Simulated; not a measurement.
**HfHBr3: one candidate of a structure search**

The task: take a trial cell of HfHBr3 to zero force and stress.

Method: DFT PBE, scalar-relativistic, plane waves, PAW.

**1. The starting structure**

It takes space group P4mm (No. 99, tetragonal). Conventional cell: a = 5.033 Å, b = 5.033 Å, c = 5.151 Å, α = 90.00°, β = 90.00°, γ = 90.00°. Hf (site symmetry 4mm) is surrounded by 8 Br at 3.23 to 3.58 Å. H (site symmetry 4mm) has 6 Br at 2.44 to 2.71 Å in its first shell of neighbours. Around Br (site symmetry 4mm) lie 2 H at 2.44 to 2.71 Å and 4 Br at 3.50 Å and 4 Hf at 3.58 Å. Br (site symmetry 2mm) is surrounded by 2 H at 2.53 Å and 2 Hf at 3.23 Å.

Coordinates:

```cif
data_structure
_symmetry_space_group_name_H-M 'P 1'
_symmetry_Int_Tables_number 1
_cell_length_a 5.0332
_cell_length_b 5.0332
_cell_length_c 5.1514
_cell_angle_alpha 90.000
_cell_angle_beta 90.000
_cell_angle_gamma 90.000
_cell_volume 130.50
loop_
_atom_site_label
_atom_site_type_symbol
_atom_site_fract_x
_atom_site_fract_y
_atom_site_fract_z
_atom_site_occupancy
Hf1 Hf 0.50000 0.50000 0.55898 1
H1 H 0.00000 0.00000 0.00460 1
Br1 Br 0.00000 0.00000 0.47900 1
Br2 Br 0.50000 0.00000 0.95071 1
Br3 Br 0.00000 0.50000 0.95071 1
```

A structure generator made this guess: species swapped into a database cell of SrZrO3 (P4mm, No. 99), with Hf on the Sr sites, H on the Zr sites and Br on the O sites. The dimensions are guesses.

**2. Probe: one point on a coarse mesh**

Contents of input.yaml:

```yaml
crystal:
  lattice:
    - [5.03316424, 0.0, 0.0]
    - [0.0, 5.03316424, 0.0]
    - [0.0, 0.0, 5.15140882]
  atoms:
    - { symbol: Hf, position: [0.5, 0.5, 0.55898398] }
    - { symbol: H, position: [0.0, 0.0, 0.004599] }
    - { symbol: Br, position: [0.0, 0.0, 0.479002] }
    - { symbol: Br, position: [0.5, 0.0, 0.95070797] }
    - { symbol: Br, position: [0.0, 0.5, 0.95070797] }
basis:
  ecutwfc: 420
kpoints:
  mp_grid: { grid: [4, 4, 4] }
hamiltonian:
  xc: pbe
scf:
  occupations: { method: gaussian, width: 0.1 }
  lower_state_search: "off"
output:
  forces: true
  stress: true
  eigenvalues: true
```

Launch:

```bash
$ dft run input.yaml --threads 1 --pin off --max-ram 2560MiB --backend cpu --events-out ev --progress --plain --runs-dir out
```

The log of the run (excerpt; [...] marks lines left out):

```text
[...]
SCF converged after 8 iterations
Free energy (F): -24084.275687 eV
[...]
E sigma→0 (E₀):  -24084.256419 eV
Entropy (-TS):   -0.038536 eV (-7.707 meV/atom)
Fermi energy:    6.580764 eV
[...]
--- Forces (eV/Å), atoms counted from 1 ---
  atom   1  Hf    -0.00000000     0.00000000     1.90444032
  atom   2  H     -0.00000000     0.00000000     0.27771768
  atom   3  Br    -0.00000000     0.00000000    -0.68701754
  atom   4  Br    -0.00000000     0.00000000    -0.74743607
  atom   5  Br     0.00000000     0.00000000    -0.74743607
[...]
--- Stress (GPa, compression-positive) ---
       -8.417799       0.000000      -0.000000
        0.000000      -8.417799       0.000000
       -0.000000       0.000000      -7.419146
  P = ⅓ Tr σ = -8.0849 GPa (-80.849 kbar)
--- Band table (eV; the first three rows and the last of 18) ---
  k-point 0: bands = ["-58.4817", "-26.9884", "-26.9884", "-26.9095", "-9.3366", "-8.4974", "-8.4747", "-8.4747", "-8.4646", "-8.4468", "-8.4468", "-8.4386", "-8.3465", "-8.2725", "1.7364", "1.8219", "1.8219", "3.4600", "3.5317", "3.5317", "4.5207", "4.6463", "4.6846", "4.6846", "5.3616", [...]
[...]
```

Wall time 12 s (1 thread of Intel Xeon at 2.50GHz (Skylake/Cascade Lake), shared host); peak memory 0.37 GiB.

From the probe: pressure -8.1 GPa, largest force 1.90 eV/Å, gap on this mesh none (metal). A cheap, loose relaxation comes first.

(Continued in part 2 of 4.)
